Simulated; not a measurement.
# C₆H₁₀FNO₂Zr: one molecule under many settings

Aim: run C₆H₁₀FNO₂Zr under a spread of inputs, and see what each costs and gives.

The runs use an electronic-structure code, Gaussian basis; the settings change from run to run.

1 further run of the same task is left out (for a known fault of the program).

### Step 1. The relaxed structure

The geometry comes from an earlier relaxation with PBE0-D4 in a triple-zeta def2 set; it is a stationary point, not always the lowest conformer. Zr takes a core potential in def2 sets; no spin-orbit term is included.

SMILES `C[O][Zr]1234([NH2])([OH])[C@@H]5[C@H]1[C@H]2[C@@]3(F)[C@@H]54`, 21 atoms, charge 0, spin multiplicity 1.

Atoms are counted from 1 here; the program's logs count them from 0.

Bond lengths: C1–O2 1.383 Å, C1–H12 1.096 Å, C1–H13 1.098 Å, C1–H14 1.097 Å, O2–Zr3 1.929 Å, Zr3–N4 2.053 Å, Zr3–O5 1.945 Å, Zr3–C6 2.527 Å, Zr3–C7 2.532 Å, Zr3–C8 2.555 Å, Zr3–C9 2.557 Å, Zr3–C11 2.547 Å, N4–H15 1.008 Å, N4–H16 1.012 Å, O5–H17 0.952 Å, C6–C7 1.409 Å, C6–C11 1.414 Å, C6–H18 1.079 Å and more. Angles: O2–C1–H12 110.6°, O2–C1–H13 111.4°, O2–C1–H14 110.8°, H12–C1–H13 107.8°, H12–C1–H14 108.1°, H13–C1–H14 107.9°, C1–O2–Zr3 163.9°, O2–Zr3–N4 106.1°, O2–Zr3–O5 103.8°, O2–Zr3–C6 108.1°, O2–Zr3–C7 139.2°, O2–Zr3–C8 132.0°, O2–Zr3–C9 100.3°, O2–Zr3–C11 86.9°, N4–Zr3–O5 106.8°, N4–Zr3–C6 85.3°, N4–Zr3–C7 85.0°, N4–Zr3–C8 114.4° and more.

### Step 2. BLYP/def2-mTZVP

Options: D4 dispersion.

File in.yaml:

```yaml
crystal:
  periodic: [false, false, false]
  atoms:
    - {symbol: C, position_ang: [0.074869, -2.808363, 1.369592]}
    - {symbol: O, position_ang: [-0.446739, -1.573724, 1.029826]}
    - {symbol: Zr, position_ang: [-0.719577, 0.177126, 0.266618]}
    - {symbol: N, position_ang: [-2.176237, -0.044442, -1.163443]}
    - {symbol: O, position_ang: [-1.511502, 1.198962, 1.720283]}
    - {symbol: C, position_ang: [0.862721, 0.439507, -1.685692]}
    - {symbol: C, position_ang: [0.376467, 1.732166, -1.404627]}
    - {symbol: C, position_ang: [0.873547, 2.132351, -0.143133]}
    - {symbol: C, position_ang: [1.673738, 1.076402, 0.321100]}
    - {symbol: F, position_ang: [2.332774, 1.072436, 1.478338]}
    - {symbol: C, position_ang: [1.669524, 0.019735, -0.602785]}
    - {symbol: H, position_ang: [-0.056338, -3.001485, 2.440595]}
    - {symbol: H, position_ang: [1.148657, -2.864140, 1.146660]}
    - {symbol: H, position_ang: [-0.427610, -3.609512, 0.814361]}
    - {symbol: H, position_ang: [-2.160676, 0.180957, -2.145299]}
    - {symbol: H, position_ang: [-3.081974, -0.434600, -0.936144]}
    - {symbol: H, position_ang: [-1.675727, 1.992991, 2.219106]}
    - {symbol: H, position_ang: [0.646677, -0.144196, -2.567542]}
    - {symbol: H, position_ang: [-0.278843, 2.316090, -2.032836]}
    - {symbol: H, position_ang: [0.689038, 3.062679, 0.370700]}
    - {symbol: H, position_ang: [2.187202, -0.920941, -0.495686]}
basis:
  gaussian: {orbitals: def2-mTZVP}
hamiltonian: {xc: {name: BLYP}, dispersion: d4}
```

Started as:

```sh
$ dft run in.yaml --threads 4 --pin off --events-out ev --progress --plain --max-ram 46080MiB --backend cpu
```

The program printed:

```text
Functional definition: BLYP
  name "BLYP"
  cite "Becke, Phys. Rev. A 38, 3098 (1988) doi:10.1103/PhysRevA.38.3098"
  cite "Lee, Yang & Parr, Phys. Rev. B 37, 785 (1988) doi:10.1103/PhysRevB.37.785"
  parameter beta = 0.0042
  parameter a = 0.04918
  parameter b = 0.132
  parameter c = 0.2533
  parameter d = 0.349
  exchange = b88_x(beta = beta)
  correlation = lyp_c(a = a, b = b, c = c, d = d)
2450 factors; their error is unknown
mean field evaluation 1: about -15926.4458 eV, gradient 1.5e2 eV
mean field evaluation 2: about -15631.6853 eV, gradient 3.6e2 eV
mean field evaluation 4: about -15965.5643 eV, gradient 5.2e1 eV
mean field evaluation 8: about -15970.5947 eV, gradient 1.2e0 eV
mean field evaluation 16: about -15970.5091 eV, gradient 1.9e-2 eV
mean field -15970.50907512 eV, -586.9053833110 hartree, gradient 5.5e-5 eV, S^2 0.000000; 0 other end points of the search recorded, 0 dependent functions left out
reference -15970.50963346 eV, -586.9054038296 hartree; 45, 45 occupied and 218, 218 virtual orbitals, 2450 factors
Total energy: -15971.70175049 eV, -586.9492133222 hartree
```

Wall time 9.5 s (4 threads of AMD EPYC 7R13, shared host); peak memory 0.58 GiB.

### Step 3. B97M-V/def2-SVPD

in.yaml: that of step 2 with these lines changed.

```diff
@@ -25,3 +25,4 @@
 basis:
-  gaussian: {orbitals: def2-mTZVP}
-hamiltonian: {xc: {name: BLYP}, dispersion: d4}
+  gaussian: {orbitals: def2-SVPD}
+hamiltonian: {xc: {name: B97M-V}}
+output: {forces: true}
```

Started as:

```sh
$ dft run in.yaml --threads 4 --pin off --events-out ev --progress --plain --max-ram 46080MiB --backend cuda --devices 0, --max-vram 37GiB
```

The program printed (excerpt; [...] marks lines left out):

```text
Functional definition: B97M-V
  name "B97M-V"
  cite "Mardirossian & Head-Gordon, J. Chem. Phys. 142, 074111 (2015) doi:10.1063/1.4907719"
  cite "Becke, J. Chem. Phys. 107, 8554 (1997) doi:10.1063/1.475007"
  cite "Vydrov & Van Voorhis, J. Chem. Phys. 133, 244103 (2010) doi:10.1063/1.3521275"
  # Of w^i u^j: cxij and so on, Table III.
[...]
  gx(w, u) = cx00 + cx01*u + cx02*u^2 + (cx10 + cx11*u)*w
  gss(w, u) = css00 + css02*u^2 + css10*w + (css32*w^3 + css42*w^4)*u^2
  gos(w, u) = cos00 + cos01*u + cos03*u^3 + cos10*w + cos32*w^3*u^2
[...]
      + integral(e_c_pw_mod_opposite_spin*gos(b97_w_opposite, b97_u_opposite)) + vv10(b, c)
2662 factors; their error is unknown
[...]
mean field -15958.69648474 eV, -586.4712786212 hartree, gradient 2.3e-5 eV, S^2 0.000000; 0 other end points of the search recorded, 0 dependent functions left out
[...]
Atom 11 at    -0.056338    -3.001485     2.440595 Å, force     0.001679    -0.032041     0.081542 eV/Å
Atom 12 at     1.148657    -2.864140     1.146660 Å, force     0.092494    -0.010232    -0.017085 eV/Å
Atom 13 at    -0.427610    -3.609512     0.814361 Å, force    -0.025600    -0.074259    -0.034100 eV/Å
Atom 14 at    -2.160676     0.180957    -2.145299 Å, force    -0.068920    -0.004227    -0.084179 eV/Å
Atom 15 at    -3.081974    -0.434600    -0.936144 Å, force    -0.062831    -0.008812    -0.064517 eV/Å
Atom 16 at    -1.675727     1.992991     2.219106 Å, force    -0.013779    -0.045023     0.002281 eV/Å
Atom 17 at     0.646677    -0.144196    -2.567542 Å, force    -0.030634    -0.080632    -0.116548 eV/Å
Atom 18 at    -0.278843     2.316090    -2.032836 Å, force    -0.090355     0.078824    -0.082654 eV/Å
Atom 19 at     0.689038     3.062679     0.370700 Å, force    -0.022966     0.123795     0.070291 eV/Å
Atom 20 at     2.187202    -0.920941    -0.495686 Å, force     0.072227    -0.133360     0.021060 eV/Å
Dipole moment:    -0.026276     0.079854    -0.292294 e Å
```

Run time: 7.5 s. Hardware: 1 × H100 (card shared with other runs) with 4 threads of AMD EPYC 7R13, shared host; peak host memory 1.1 GiB.

Largest force 0.421 eV/Å, dipole 1.46 D.

### Step 4. SPW92/ANO-RCC-VTZP

Set apart from the defaults: multiplicity 3, atoms shaken by 0.03 Å, high accuracy.

File in.yaml:

```yaml
crystal:
  periodic: [false, false, false]
  atoms:
    - {symbol: C, position_ang: [0.085674, -2.809663, 1.335971]}
    - {symbol: O, position_ang: [-0.477150, -1.625015, 1.036745]}
    - {symbol: Zr, position_ang: [-0.720045, 0.193760, 0.271325]}
    - {symbol: N, position_ang: [-2.214572, -0.040925, -1.193142]}
    - {symbol: O, position_ang: [-1.540282, 1.217354, 1.753943]}
    - {symbol: C, position_ang: [0.901375, 0.455254, -1.728700]}
    - {symbol: C, position_ang: [0.375181, 1.709629, -1.422532]}
    - {symbol: C, position_ang: [0.886880, 2.152411, -0.105494]}
    - {symbol: C, position_ang: [1.638492, 1.094431, 0.333913]}
    - {symbol: F, position_ang: [2.359374, 1.029975, 1.498840]}
    - {symbol: C, position_ang: [1.662743, 0.047496, -0.577140]}
    - {symbol: H, position_ang: [-0.047847, -2.942029, 2.478528]}
    - {symbol: H, position_ang: [1.145734, -2.865563, 1.152558]}
    - {symbol: H, position_ang: [-0.412472, -3.602672, 0.824811]}
    - {symbol: H, position_ang: [-2.167937, 0.197255, -2.152747]}
    - {symbol: H, position_ang: [-3.081195, -0.442333, -0.928350]}
    - {symbol: H, position_ang: [-1.691351, 2.034563, 2.209829]}
    - {symbol: H, position_ang: [0.655154, -0.154384, -2.601908]}
    - {symbol: H, position_ang: [-0.294879, 2.321799, -2.057128]}
    - {symbol: H, position_ang: [0.702715, 3.118428, 0.394678]}
    - {symbol: H, position_ang: [2.133163, -0.949644, -0.498825]}
basis:
  gaussian: {orbitals: ANO-RCC-VTZP}
magnetization: {spin_polarized: true, initial_magnetization: 2}
hamiltonian: {xc: {name: SPW92}}
accuracy: high
output: {forces: true}
```

The command is unchanged.

The program printed (excerpt; [...] marks lines left out):

```text
Functional definition: SPW92
  name "SPW92"
  cite "Dirac, Proc. Camb. Phil. Soc. 26, 376 (1930) doi:10.1017/S0305004100016108"
  cite "Slater, Phys. Rev. 81, 385 (1951) doi:10.1103/PhysRev.81.385"
  cite "Perdew & Wang, Phys. Rev. B 45, 13244 (1992) doi:10.1103/PhysRevB.45.13244"
[...]
9765 factors; integrals over basis functions are off by at most 4.4e-9 eV
[...]
mean field -112379.23914481 eV, -4129.8608651876 hartree, gradient 2.8e-8 eV, S^2 2.002396; 10 other end points of the search recorded, 0 dependent functions left out
[...]
reference -112379.23915453 eV, -4129.8608655448 hartree; 60, 58 occupied and 448, 450 virtual orbitals, 9765 factors
Total energy: -112379.23915453 eV, -4129.8608655448 hartree
Relativity: scalar
Atom 0 at     0.085674    -2.809663     1.335971 Å, force    -0.815899     0.419752     2.869506 eV/Å
[...]
Atom 11 at    -0.047847    -2.942029     2.478528 Å, force     0.244805    -0.378348    -1.205609 eV/Å
Atom 12 at     1.145734    -2.865563     1.152558 Å, force     1.006356     0.084348    -0.427885 eV/Å
Atom 13 at    -0.412472    -3.602672     0.824811 Å, force    -0.493542    -1.235992    -0.628854 eV/Å
Atom 14 at    -2.167937     0.197255    -2.152747 Å, force    -0.107731     0.253368    -1.415876 eV/Å
Atom 15 at    -3.081195    -0.442333    -0.928350 Å, force    -1.437643    -0.592075     0.043976 eV/Å
Atom 16 at    -1.691351     2.034563     2.209829 Å, force    -0.246819     0.854434     0.494788 eV/Å
Atom 17 at     0.655154    -0.154384    -2.601908 Å, force     0.223595     0.046135     0.145387 eV/Å
Atom 18 at    -0.294879     2.321799    -2.057128 Å, force     0.526002    -0.193274     0.233932 eV/Å
Atom 19 at     0.702715     3.118428     0.394678 Å, force     0.123396    -0.495896    -0.213530 eV/Å
Atom 20 at     2.133163    -0.949644    -0.498825 Å, force     0.053220     0.597366     0.267487 eV/Å
Dipole moment:    -0.320918    -0.076894    -0.335735 e Å
```

Run time: 2.8 min. Hardware: 1 × H100 (card shared with other runs) with 4 threads of AMD EPYC 7R13, shared host; peak host memory 3.5 GiB.

Largest force 3.013 eV/Å, dipole 2.26 D, ⟨S²⟩ 2.002.

### Step 5. wB97/def2-TZVPD

Options: unrestricted orbitals.

File in.yaml:

```yaml
crystal:
  periodic: [false, false, false]
  atoms:
    - {symbol: C, position_ang: [0.074869, -2.808363, 1.369592]}
    - {symbol: O, position_ang: [-0.446739, -1.573724, 1.029826]}
    - {symbol: Zr, position_ang: [-0.719577, 0.177126, 0.266618]}
    - {symbol: N, position_ang: [-2.176237, -0.044442, -1.163443]}
    - {symbol: O, position_ang: [-1.511502, 1.198962, 1.720283]}
    - {symbol: C, position_ang: [0.862721, 0.439507, -1.685692]}
    - {symbol: C, position_ang: [0.376467, 1.732166, -1.404627]}
    - {symbol: C, position_ang: [0.873547, 2.132351, -0.143133]}
    - {symbol: C, position_ang: [1.673738, 1.076402, 0.321100]}
    - {symbol: F, position_ang: [2.332774, 1.072436, 1.478338]}
    - {symbol: C, position_ang: [1.669524, 0.019735, -0.602785]}
    - {symbol: H, position_ang: [-0.056338, -3.001485, 2.440595]}
    - {symbol: H, position_ang: [1.148657, -2.864140, 1.146660]}
    - {symbol: H, position_ang: [-0.427610, -3.609512, 0.814361]}
    - {symbol: H, position_ang: [-2.160676, 0.180957, -2.145299]}
    - {symbol: H, position_ang: [-3.081974, -0.434600, -0.936144]}
    - {symbol: H, position_ang: [-1.675727, 1.992991, 2.219106]}
    - {symbol: H, position_ang: [0.646677, -0.144196, -2.567542]}
    - {symbol: H, position_ang: [-0.278843, 2.316090, -2.032836]}
    - {symbol: H, position_ang: [0.689038, 3.062679, 0.370700]}
    - {symbol: H, position_ang: [2.187202, -0.920941, -0.495686]}
basis:
  gaussian: {orbitals: def2-TZVPD}
magnetization: {spin_polarized: true, initial_magnetization: 0}
hamiltonian: {xc: {name: wB97}}
```

The command is unchanged.

The program printed (excerpt; [...] marks lines left out):

```text
Functional definition: wB97
  name "wB97"
  cite "Chai & Head-Gordon, J. Chem. Phys. 128, 084106 (2008) doi:10.1063/1.2834918"
  cite "Becke, J. Chem. Phys. 107, 8554 (1997) doi:10.1063/1.475007"
[...]
  # The coefficients of nought are those of the uniform gas.
[...]
      + integral(e_c_pw_opposite_spin*poly(b97_u_opposite, 1, cos1, cos2, cos3, cos4))
2619 factors; their error is unknown
1138 factors; integrals over basis functions are off by at most 3.6e-5 eV
[...]
mean field -15974.34971939 eV, -587.0465243844 hartree, gradient 4.6e-5 eV, S^2 0.000000; 0 other end points of the search recorded, 0 dependent functions left out
reference -15974.34969702 eV, -587.0465235623 hartree; 45, 45 occupied and 464, 464 virtual orbitals, 2619 factors
Total energy: -15974.34969702 eV, -587.0465235623 hartree
```

It took 7 s on 1 × H100 (card shared with other runs) with 4 threads of AMD EPYC 7R13, shared host; peak host memory 1.5 GiB.

⟨S²⟩ 0.000.

(Continued in part 2 of 2.)
